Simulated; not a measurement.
**WS2: one atom moved over a plane**

Aim: for WS2, map the energy of atom 1 (W) over a plane.

Method: DFT PBE+D3(BJ), scalar-relativistic, plane waves, PAW.

**1. Starting point**

It takes space group R3m (No. 160, trigonal). Conventional cell: a = 3.158 Å, b = 3.158 Å, c = 18.490 Å, α = 90.00°, β = 90.00°, γ = 120.00°. W (site symmetry 3m) is surrounded by 6 S at 2.39 to 2.42 Å. Around S (site symmetry 3m) lie 3 W at 2.39 Å. S (site symmetry 3m) is surrounded by 3 W at 2.42 Å.

Coordinates:

```cif
data_structure
_symmetry_space_group_name_H-M 'P 1'
_symmetry_Int_Tables_number 1
_cell_length_a 6.4274
_cell_length_b 6.4274
_cell_length_c 6.4274
_cell_angle_alpha 28.443
_cell_angle_beta 28.443
_cell_angle_gamma 28.443
_cell_volume 53.23
loop_
_atom_site_label
_atom_site_type_symbol
_atom_site_fract_x
_atom_site_fract_y
_atom_site_fract_z
_atom_site_occupancy
W1 W 0.00000 0.00000 0.00000 1
S1 S 0.75030 0.75030 0.75030 1
S2 S 0.58100 0.58100 0.58100 1
```

The structure comes from the Crystallography Open Database.

**2. Quick check of gap, pressure and forces**

input.yaml

```yaml
crystal:
  lattice:
    - [1.5790003843, 0.9116362969, 6.16333]
    - [-1.5790003843, 0.9116362969, 6.16333]
    - [0.0, -1.8232725938, 6.16333]
  atoms:
    - { symbol: W, position: [0.0, 0.0, 0.0] }
    - { symbol: S, position: [0.7503, 0.7503, 0.7503] }
    - { symbol: S, position: [0.581, 0.581, 0.581] }
basis:
  ecutwfc: 350.0
kpoints:
  mp_grid: { grid: [6, 6, 6] }
hamiltonian:
  xc: pbe
  dispersion: d3bj
scf:
  occupations: { method: gaussian, width: 0.1 }
output:
  forces: true
  stress: true
  eigenvalues: true
```

Launch:

```bash
> dft run input.yaml --threads 1 --pin off --max-ram 2560MiB --backend cpu --events-out ev --progress --plain --runs-dir out
```

Standard output (excerpt; [...] marks lines left out):

```text
Warning: basis.ecutwfc = 350 eV is below the records' recommended 420 eV, and the density's cutoff is lower with it unless basis.ecutrho_ratio is high enough to keep the records' density cutoff: compare with a run at a higher cutoff
Warning: RAYON_NUM_THREADS=1 ignored (pool sized by the plan → 1); use --threads N
[...]
Pseudopotentials: kind: paw
Pseudopotential: W, paw, valence charge 14, recommended cutoff 420 eV (normal), W.paw
Pseudopotential: S, paw, valence charge 6, recommended cutoff 420 eV (normal), S.paw
Functional definition: PBE
[...]
Crystal: 3 atoms, lattice volume = 53.232 Å³
Basis set: ecut = 350 eV, 793 PW (Γ), FFT grids on a1−a3, a2−a3, a3, exchange–correlation on 40×40×80 points (8 copies of the dense FFT grid, shifted against one another)
Bands: 17, of which v1, the nominal top of the filled ones, is band 13 counted from 1 (12 counted from 0)
Symmetry: 6 space group operations
Space group: R3m (ITA 160), of the structure as read, at distance tolerance 3.8e-5 Å
k-points: 32 of 216 (time reversal used)
[...]
SCF iter   1: F=—  HF=-12192.635079 eV  |F-HF|=—  |Δ(HF+E_count)|=         —  Δρ=5.26e-3  dr2=7.45e-3  ethr=1.77e-3  ⟨swp⟩=5.8  Hψ=3043  notcnv=0
[...]
SCF iter   8: F=-12192.639547 eV  HF=-12192.639547 eV  |F-HF|=2.50e-9  |Δ(HF+E_count)|=   8.62e-8  Δρ=5.06e-6  dr2=2.42e-8  ethr=3.85e-10  ⟨swp⟩=6.0  Hψ=2516  notcnv=0
[...]
SCF converged after 8 iterations
Free energy (F): -12192.639547 eV
[...]
E sigma→0 (E₀):  -12192.639547 eV
Fermi energy:    12.260350 eV
[...]
--- Forces (eV/Å), atoms counted from 1 ---
  atom   1  W     -0.00000000    -0.00000000    -0.60799493
  atom   2  S      0.00000000     0.00000000     0.52395159
  atom   3  S      0.00000000    -0.00000000     0.08404191
[...]
--- Stress (GPa, compression-positive) ---
        0.421749       0.000000       0.000000
        0.000000       0.421749      -0.000000
        0.000000      -0.000000       0.867418
  P = ⅓ Tr σ = 0.5703 GPa (5.703 kbar)
--- Band table (eV; the first three rows and the last of 32) ---
  k-point 0: bands = ["-62.8161", "-27.1231", "-26.9403", "-26.9403", "-3.9239", "-1.9302", "4.0932", "8.2074", "8.2074", "9.4557", "9.4557", "10.1762", "10.5541", "13.9420", "13.9420", "14.2864", "14.2864"]
[...]
```

It took 6 s on 1 thread of AMD EPYC, shared host; peak memory 0.36 GiB.

No relaxation comes first: the listed cell is the starting point.

**3. The undisturbed cell**

input.yaml: that of step 2 with these lines changed.

```diff
@@ -12,3 +12,3 @@
 kpoints:
-  mp_grid: { grid: [6, 6, 6] }
+  mp_grid: { grid: [12, 12, 12] }
 hamiltonian:
@@ -17,3 +17,3 @@
 scf:
-  occupations: { method: gaussian, width: 0.1 }
+  occupations: { method: gaussian, width: 0.05 }
 output:
```

Launch:

```bash
> dft run input.yaml --threads 1 --pin off --max-ram 2560MiB --backend cpu --events-out ev --progress --plain --runs-dir out
```

Standard output:

```text
Warning: basis.ecutwfc = 350 eV is below the records' recommended 420 eV, and the density's cutoff is lower with it unless basis.ecutrho_ratio is high enough to keep the records' density cutoff: compare with a run at a higher cutoff
Warning: RAYON_NUM_THREADS=1 ignored (pool sized by the plan → 1); use --threads N
basis.fft_grid_basis auto: the FFT boxes are laid along the combinations [[1, 0, -1], [0, 1, -1], [0, 0, 1]] of the cell's own vectors, 3.158, 3.158 and 6.427 Å long. The dense box has 20×20×40 points. Along the cell's own vectors, as sized, it would have 40×40×40, 4.00 times as many. Of the 6 symmetry operations that the crystal satisfies within crystal.symmetry.tolerance (time reversal apart; of a slab, those that keep its plane) the dense box along the cell's own vectors carries 6, and the one as laid loses 4 of those. basis.fft_grid_basis: typed keeps the cell's own vectors: state it where this run's energies or levels are differenced outside the engine with another run's, or held beside a run that keeps those vectors.
Engine: dft, x86_64-unknown-linux-gnu
[... 4 set-up lines as earlier in the session ...]
  parameter kappa = 0.804
  parameter beta = 0.06672455060314922
  exchange = pbe_x(kappa = kappa, mu = beta*pi^2/3)
  correlation = pbe_c(beta = beta)
Crystal: 3 atoms, lattice volume = 53.232 Å³
Basis set: ecut = 350 eV, 793 PW (Γ), FFT grids on a1−a3, a2−a3, a3, exchange–correlation on 40×40×80 points (8 copies of the dense FFT grid, shifted against one another)
Bands: 17, of which v1, the nominal top of the filled ones, is band 13 counted from 1 (12 counted from 0)
[... 2 set-up lines as earlier in the session ...]
k-points: 189 of 1728 (time reversal used)
Non-local potential: W, projectors of the file, l = 0: 3, l = 1: 2, l = 2: 2, l = 3: 1
Non-local potential: S, projectors of the file, l = 0: 2, l = 1: 2, l = 2: 2
PAW form: soft (Blöchl's): semilocal exchange-correlation on the pseudo side does not see the compensation charge
PAW one-centre angular grid: W, 590 points (default); XC on 64 Gauss nodes
PAW one-centre angular grid: S, 110 points (default); XC on 64 Gauss nodes
Initial density: superposition of atomic densities (neutral atoms: chi_scale 0, normalization atom), corrected by the library's trained network
Initial wavefunctions: pseudopotential atomic-orbital guess
Functional: x = pbe(κ = 0.804, μ = 0.2195149727645171), c = pbe(β = 0.06672455060314922)
SCF iter   1: F=—  HF=-12192.636763 eV  |F-HF|=—  |Δ(HF+E_count)|=         —  Δρ=5.22e-3  dr2=7.18e-3  ethr=1.77e-3  ⟨swp⟩=6.0  Hψ=18469  notcnv=0
preconditioner: auto → none  [insulator: Δε(μ)=1.017 eV  Ē_g=8.847 eV  σ=0.050 eV  W_gap=1.00  n_scr=16 (ndim 8)  ℏωp=21.6 eV  f_vac=0.016  D(μ)=0.00/eV (n_scr^D=0)  ε∞_Penn≈7.0]
SCF iter   2: F=—  HF=-12192.640725 eV  |F-HF|=—  |Δ(HF+E_count)|=   3.96e-3  Δρ=3.40e-3  dr2=1.01e-2  ethr=2.76e-5  ⟨swp⟩=2.0  Hψ=6648  notcnv=0
SCF iter   3: F=—  HF=-12192.640669 eV  |F-HF|=—  |Δ(HF+E_count)|=   5.61e-5  Δρ=2.25e-3  dr2=3.83e-3  ethr=2.76e-5  ⟨swp⟩=2.0  Hψ=5266  notcnv=0
SCF iter   4: F=—  HF=-12192.641052 eV  |F-HF|=—  |Δ(HF+E_count)|=   3.83e-4  Δρ=1.04e-3  dr2=4.78e-4  ethr=1.47e-5  ⟨swp⟩=2.2  Hψ=4167  notcnv=0
SCF iter   5: F=—  HF=-12192.641248 eV  |F-HF|=—  |Δ(HF+E_count)|=   1.97e-4  Δρ=3.30e-4  dr2=5.81e-5  ethr=1.84e-6  ⟨swp⟩=2.3  Hψ=4446  notcnv=0
SCF iter   6: F=—  HF=-12192.641296 eV  |F-HF|=—  |Δ(HF+E_count)|=   4.72e-5  Δρ=8.21e-5  dr2=2.23e-6  ethr=2.24e-7  ⟨swp⟩=2.1  Hψ=4522  notcnv=0
SCF iter   7: F=—  HF=-12192.641298 eV  |F-HF|=—  |Δ(HF+E_count)|=   2.26e-6  Δρ=1.92e-5  dr2=4.21e-7  ethr=8.56e-9  ⟨swp⟩=2.0  Hψ=4916  notcnv=0
SCF iter   8: F=-12192.641298 eV  HF=-12192.641298 eV  |F-HF|=1.09e-8  |Δ(HF+E_count)|=   7.89e-8  Δρ=5.44e-6  dr2=3.33e-8  ethr=3.85e-10  ⟨swp⟩=6.0  Hψ=14827  notcnv=0
SCF 1 converged in 8 iterations: F = -12192.641298 eV  dr2 = 3.33e-8
SCF converged after 8 iterations
Free energy (F): -12192.641298 eV
Harris-Foulkes:  -12192.641298 eV  (|F-HF|=1.09e-8)
Internal energy: -12192.641298 eV  (E = F + TS)
E sigma→0 (E₀):  -12192.641298 eV
Fermi energy:    12.266761 eV
--- Per-component energies (eV) ---
  E_band       = -186.621608
  E_kinetic    = 667.561991
  E_local      = -1756.899407  (includes V_loc(G=0)·N_el)
  E_nonlocal   = 57.439957
  E_hartree    = 698.087989
  E_xc         = -462.672754
  E_vxc        = -415.735110  (∫ρ·V_xc dr)
  E_paw        = -9763.197851  (= ΣΔE_a)
  E_vpaw       = -135.157902  (= ΣTr[D̂ρ^β])
  E_aug_tail   = -0.000190  (compensation charges beyond the density's cutoff)
  E_ewald      = -1631.680002
  E_disp       = -1.281031  (pairwise vdW)
  E_smearing   = -0.000000  (= −TS)
  E_closure    = 0.000000  (closes the sum)
  Σ components = -12192.641298   (vs F -12192.641298, Δ=0.00e0)
--- Forces (eV/Å), atoms counted from 1 ---
  atom   1  W     -0.00000000    -0.00000000    -0.60963464
  atom   2  S      0.00000000     0.00000000     0.51943879
  atom   3  S      0.00000000    -0.00000000     0.09019156
  max |Σ_I F_I| component: 4.29e-6 eV/Å
--- Stress (GPa, compression-positive) ---
        0.427323       0.000000       0.000000
        0.000000       0.427323      -0.000000
        0.000000      -0.000000       0.845710
  P = ⅓ Tr σ = 0.5668 GPa (5.668 kbar)
--- Band table (eV; the first three rows and the last of 189) ---
  k-point 0: bands = ["-62.8178", "-27.1219", "-26.9431", "-26.9431", "-3.9236", "-1.9298", "4.0932", "8.2064", "8.2064", "9.4559", "9.4559", "10.1766", "10.5545", "13.9419", "13.9419", "14.2858", "14.2858"]
  k-point 1: bands = ["-62.8165", "-27.1174", "-26.9681", "-26.9489", "-3.8041", "-1.8956", "4.2404", "7.9045", "8.3224", "8.9976", "9.2696", "10.2852", "10.6229", "13.8088", "14.0197", "14.0699", "14.2733"]
  k-point 2: bands = ["-62.8130", "-27.1050", "-27.0359", "-26.9647", "-3.4626", "-1.7981", "4.6406", "7.2051", "8.2095", "8.6205", "8.8606", "10.1812", "10.5364", "13.2794", "13.9277", "14.1485", "14.6808"]
  k-point 188: bands = ["-62.8178", "-27.1220", "-26.9431", "-26.9431", "-3.7012", "-2.3558", "5.1234", "7.9092", "8.1906", "8.1906", "9.4886", "9.4886", "11.7609", "14.0526", "14.0526", "14.1302", "14.1302"]
```

Run time: 35 s. Hardware: 1 thread of AMD EPYC, shared host; peak memory 0.47 GiB.

The reference gives a free energy of -12192.6413 eV, pressure 0.57 GPa, largest force 0.610 eV/Å and gap on the mesh 1.02 eV.

**4. Next: one atom moved over a plane**

Atom 1 (W) is moved by p along (0.000, 1.000, 0.000) and q along (0.000, 0.000, 1.000) (Å), all else fixed; its images in the other cells move with it. Points alike by symmetry are run once.

**5. At p = -0.300, q = -0.300**

input.yaml: that of step 3 with these lines changed.

```diff
@@ -6,3 +6,3 @@
   atoms:
-    - { symbol: W, position: [0.0, 0.0, 0.0] }
+    - { symbol: W, position: [-0.0710714293, -0.0710714293, 0.0934678728] }
     - { symbol: S, position: [0.7503, 0.7503, 0.7503] }
```

Launch:

```bash
> dft run input.yaml --threads 1 --pin off --max-ram 2560MiB --backend cpu --events-out ev --progress --plain --runs-dir out
```

Standard output (excerpt; [...] marks lines left out):

```text
Warning: basis.ecutwfc = 350 eV is below the records' recommended 420 eV, and the density's cutoff is lower with it unless basis.ecutrho_ratio is high enough to keep the records' density cutoff: compare with a run at a higher cutoff
Warning: RAYON_NUM_THREADS=1 ignored (pool sized by the plan → 1); use --threads N
[...]
[... 4 set-up lines as earlier in the session ...]
[...]
Crystal: 3 atoms, lattice volume = 53.232 Å³
Basis set: ecut = 350 eV, 793 PW (Γ), FFT grids on a1−a3, a2−a3, a3, exchange–correlation on 40×40×80 points (8 copies of the dense FFT grid, shifted against one another)
Bands: 17, of which v1, the nominal top of the filled ones, is band 13 counted from 1 (12 counted from 0)
Symmetry: 2 space group operations
Space group: Cm (ITA 8), of the structure as read, at distance tolerance 3.8e-5 Å
k-points: 476 of 1728 (time reversal used)
[...]
SCF iter   1: F=—  HF=-12190.147259 eV  |F-HF|=—  |Δ(HF+E_count)|=         —  Δρ=6.62e-3  dr2=1.43e-2  ethr=1.77e-3  ⟨swp⟩=6.0  Hψ=46465  notcnv=0
[...]
SCF iter   8: F=-12190.146340 eV  HF=-12190.146340 eV  |F-HF|=3.17e-10  |Δ(HF+E_count)|=   1.47e-8  Δρ=1.95e-6  dr2=4.97e-9  ethr=3.85e-10  ⟨swp⟩=4.8  Hψ=28777  notcnv=0
[...]
SCF converged after 8 iterations
Free energy (F): -12190.146340 eV
[...]
E sigma→0 (E₀):  -12190.146265 eV
Entropy (-TS):   -0.000150 eV (-0.050 meV/atom)
Fermi energy:    11.965872 eV
[...]
--- Forces (eV/Å), atoms counted from 1 ---
  atom   1  W      0.00000000     8.45845237    10.34752786
  atom   2  S      0.00000000    -1.20493665    -2.14180069
  atom   3  S      0.00000000    -7.25351368    -8.20570154
[...]
--- Stress (GPa, compression-positive) ---
        2.463407       0.000000       0.000000
        0.000000      29.782183      21.196320
        0.000000      21.196320      17.920788
  P = ⅓ Tr σ = 16.7221 GPa (167.221 kbar)
--- Band table (eV; the first three rows and the last of 476) ---
  k-point 0: bands = ["-62.7491", "-27.2963", "-26.9837", "-26.8591", "-4.1174", "-1.8423", "3.9493", "6.9407", "7.1163", "8.8194", "9.6624", "11.1109", "11.9093", "12.3474", "13.1252", "15.0893", "15.2859"]
[...]
```

Run time: 92 s. Hardware: 1 thread of AMD EPYC, shared host; peak memory 0.66 GiB.

**6. At p = -0.300, q = 0.000**

input.yaml: that of step 5 with these lines changed.

```diff
@@ -6,3 +6,3 @@
   atoms:
-    - { symbol: W, position: [-0.0710714293, -0.0710714293, 0.0934678728] }
+    - { symbol: W, position: [-0.054846434, -0.054846434, 0.109692868] }
     - { symbol: S, position: [0.7503, 0.7503, 0.7503] }
```

Launch:

```bash
> dft run input.yaml --threads 1 --pin off --max-ram 2560MiB --backend cpu --events-out ev --progress --plain --runs-dir out
```

Standard output (excerpt; [...] marks lines left out):

```text
Warning: basis.ecutwfc = 350 eV is below the records' recommended 420 eV, and the density's cutoff is lower with it unless basis.ecutrho_ratio is high enough to keep the records' density cutoff: compare with a run at a higher cutoff
Warning: RAYON_NUM_THREADS=1 ignored (pool sized by the plan → 1); use --threads N
[...]
[... 4 set-up lines as earlier in the session ...]
[...]
Crystal: 3 atoms, lattice volume = 53.232 Å³
Basis set: ecut = 350 eV, 793 PW (Γ), FFT grids on a1−a3, a2−a3, a3, exchange–correlation on 40×40×80 points (8 copies of the dense FFT grid, shifted against one another)
Bands: 17, of which v1, the nominal top of the filled ones, is band 13 counted from 1 (12 counted from 0)
[... 2 set-up lines as earlier in the session ...]
k-points: 476 of 1728 (time reversal used)
[...]
SCF iter   1: F=—  HF=-12191.638029 eV  |F-HF|=—  |Δ(HF+E_count)|=         —  Δρ=6.70e-3  dr2=2.05e-2  ethr=1.77e-3  ⟨swp⟩=6.0  Hψ=46494  notcnv=0
[...]
SCF iter   7: F=-12191.636287 eV  HF=-12191.636287 eV  |F-HF|=6.70e-8  |Δ(HF+E_count)|=   6.28e-7  Δρ=1.76e-5  dr2=6.28e-8  ethr=3.85e-10  ⟨swp⟩=4.7  Hψ=40867  notcnv=0
[...]
SCF converged after 7 iterations
Free energy (F): -12191.636287 eV
[...]
E sigma→0 (E₀):  -12191.636287 eV
Fermi energy:    11.876045 eV
[...]
--- Forces (eV/Å), atoms counted from 1 ---
  atom   1  W      0.00000000     6.67914931    -0.70850001
  atom   2  S      0.00000000    -3.52885526     1.90005357
  atom   3  S      0.00000000    -3.15028637    -1.19153251
[...]
--- Stress (GPa, compression-positive) ---
       -2.200543      -0.000000      -0.000000
       -0.000000      12.862893      -1.278945
       -0.000000      -1.278944      13.179640
  P = ⅓ Tr σ = 7.9473 GPa (79.473 kbar)
--- Band table (eV; the first three rows and the last of 476) ---
  k-point 0: bands = ["-62.7651", "-27.1885", "-26.9372", "-26.8632", "-3.9331", "-1.9447", "4.0852", "7.9963", "8.1987", "8.5264", "10.2174", "10.4610", "10.9361", "12.3046", "13.1535", "14.7848", "15.2974"]
[...]
```

Wall time 84 s (1 thread of AMD EPYC, shared host); peak memory 0.64 GiB.

**7. p = -0.300, q = 0.300**

input.yaml: that of step 6 with these lines changed.

```diff
@@ -6,3 +6,3 @@
   atoms:
-    - { symbol: W, position: [-0.054846434, -0.054846434, 0.109692868] }
+    - { symbol: W, position: [-0.0386214388, -0.0386214388, 0.1259178633] }
     - { symbol: S, position: [0.7503, 0.7503, 0.7503] }
```

Launch:

```bash
> dft run input.yaml --threads 1 --pin off --max-ram 2560MiB --backend cpu --events-out ev --progress --plain --runs-dir out
```

Standard output (excerpt; [...] marks lines left out):

```text
Warning: basis.ecutwfc = 350 eV is below the records' recommended 420 eV, and the density's cutoff is lower with it unless basis.ecutrho_ratio is high enough to keep the records' density cutoff: compare with a run at a higher cutoff
Warning: RAYON_NUM_THREADS=1 ignored (pool sized by the plan → 1); use --threads N
[...]
[... 4 set-up lines as earlier in the session ...]
[...]
Crystal: 3 atoms, lattice volume = 53.232 Å³
Basis set: ecut = 350 eV, 793 PW (Γ), FFT grids on a1−a3, a2−a3, a3, exchange–correlation on 40×40×80 points (8 copies of the dense FFT grid, shifted against one another)
Bands: 17, of which v1, the nominal top of the filled ones, is band 13 counted from 1 (12 counted from 0)
[... 2 set-up lines as earlier in the session ...]
k-points: 476 of 1728 (time reversal used)
[...]
SCF iter   1: F=—  HF=-12189.747173 eV  |F-HF|=—  |Δ(HF+E_count)|=         —  Δρ=6.42e-3  dr2=1.23e-2  ethr=1.77e-3  ⟨swp⟩=6.0  Hψ=46987  notcnv=0
[...]
SCF iter   7: F=-12189.746284 eV  HF=-12189.746284 eV  |F-HF|=4.44e-10  |Δ(HF+E_count)|=   3.41e-7  Δρ=7.46e-6  dr2=6.06e-8  ethr=3.85e-10  ⟨swp⟩=3.7  Hψ=34218  notcnv=0
[...]
SCF converged after 7 iterations
Free energy (F): -12189.746284 eV
[...]
E sigma→0 (E₀):  -12189.746119 eV
Entropy (-TS):   -0.000330 eV (-0.110 meV/atom)
Fermi energy:    12.022385 eV
[...]
--- Forces (eV/Å), atoms counted from 1 ---
  atom   1  W      0.00000000     9.03076046   -11.37717046
  atom   2  S      0.00000000    -7.98923090     9.10419583
  atom   3  S      0.00000000    -1.04152744     2.27281698
[...]
--- Stress (GPa, compression-positive) ---
        3.692017       0.000000       0.000000
        0.000000      34.660583     -24.151985
        0.000000     -24.151985      18.553417
  P = ⅓ Tr σ = 18.9687 GPa (189.687 kbar)
--- Band table (eV; the first three rows and the last of 476) ---
  k-point 0: bands = ["-62.7345", "-27.3236", "-26.9843", "-26.8456", "-4.1725", "-1.8169", "3.9079", "6.7355", "6.9048", "8.7123", "9.7219", "11.1565", "12.1203", "12.3238", "13.1272", "15.1932", "15.2548"]
[...]
```

Run time: 74 s. Hardware: 1 thread of AMD EPYC, shared host; peak memory 0.66 GiB.

**8. At p = 0.000, q = -0.300**

input.yaml: that of step 7 with these lines changed.

```diff
@@ -6,3 +6,3 @@
   atoms:
-    - { symbol: W, position: [-0.0386214388, -0.0386214388, 0.1259178633] }
+    - { symbol: W, position: [-0.0162249953, -0.0162249953, -0.0162249953] }
     - { symbol: S, position: [0.7503, 0.7503, 0.7503] }
```

Launch:

```bash
> dft run input.yaml --threads 1 --pin off --max-ram 2560MiB --backend cpu --events-out ev --progress --plain --runs-dir out
```

Standard output (excerpt; [...] marks lines left out):

```text
[...]
SCF converged after 8 iterations
Free energy (F): -12191.377220 eV
[...]
E sigma→0 (E₀):  -12191.377103 eV
Entropy (-TS):   -0.000234 eV (-0.078 meV/atom)
Fermi energy:    12.233974 eV
[...]
--- Forces (eV/Å), atoms counted from 1 ---
  atom   1  W      0.00000000     0.00000000     8.59092943
  atom   2  S     -0.00000000    -0.00000000    -2.85843034
  atom   3  S     -0.00000000    -0.00000000    -5.73251241
[...]
--- Stress (GPa, compression-positive) ---
        9.824035       0.000000       0.000000
        0.000000       9.824035      -0.000000
        0.000000      -0.000000       4.746707
  P = ⅓ Tr σ = 8.1316 GPa (81.316 kbar)
--- Band table (eV; the first three rows and the last of 189) ---
  k-point 0: bands = ["-62.8164", "-27.1704", "-26.9930", "-26.9930", "-4.1128", "-1.8551", "4.0084", "7.1435", "7.1435", "9.1253", "9.9887", "9.9887", "12.0660", "13.3111", "13.3111", "15.1823", "15.1823"]
[...]
```

It took 34 s on 1 thread of AMD EPYC, shared host; peak memory 0.47 GiB.

**9. Point p = 0.000, q = 0.300**

input.yaml: that of step 8 with these lines changed.

```diff
@@ -6,3 +6,3 @@
   atoms:
-    - { symbol: W, position: [-0.0162249953, -0.0162249953, -0.0162249953] }
+    - { symbol: W, position: [0.0162249953, 0.0162249953, 0.0162249953] }
     - { symbol: S, position: [0.7503, 0.7503, 0.7503] }
```

Launch:

```bash
> dft run input.yaml --threads 1 --pin off --max-ram 2560MiB --backend cpu --events-out ev --progress --plain --runs-dir out
```

Standard output (excerpt; [...] marks lines left out):

```text
[...]
SCF converged after 7 iterations
Free energy (F): -12191.048439 eV
[...]
E sigma→0 (E₀):  -12191.047885 eV
Entropy (-TS):   -0.001108 eV (-0.369 meV/atom)
Fermi energy:    12.238072 eV
[...]
--- Forces (eV/Å), atoms counted from 1 ---
  atom   1  W     -0.00000000    -0.00000000    -9.24237339
  atom   2  S      0.00000000     0.00000000     6.34959410
  atom   3  S      0.00000000     0.00000000     2.89282996
[...]
--- Stress (GPa, compression-positive) ---
       12.548358       0.000000       0.000000
        0.000000      12.548358       0.000000
        0.000000       0.000000       5.112363
  P = ⅓ Tr σ = 10.0697 GPa (100.697 kbar)
--- Band table (eV; the first three rows and the last of 189) ---
  k-point 0: bands = ["-62.8055", "-27.1774", "-26.9958", "-26.9958", "-4.1725", "-1.8305", "3.9793", "6.9232", "6.9232", "8.9760", "10.0872", "10.0872", "12.3307", "13.1651", "13.1651", "15.3941", "15.3941"]
[...]
```

Run time: 34 s. Hardware: 1 thread of AMD EPYC, shared host; peak memory 0.47 GiB.

(Part 1 of 2 ends here.)
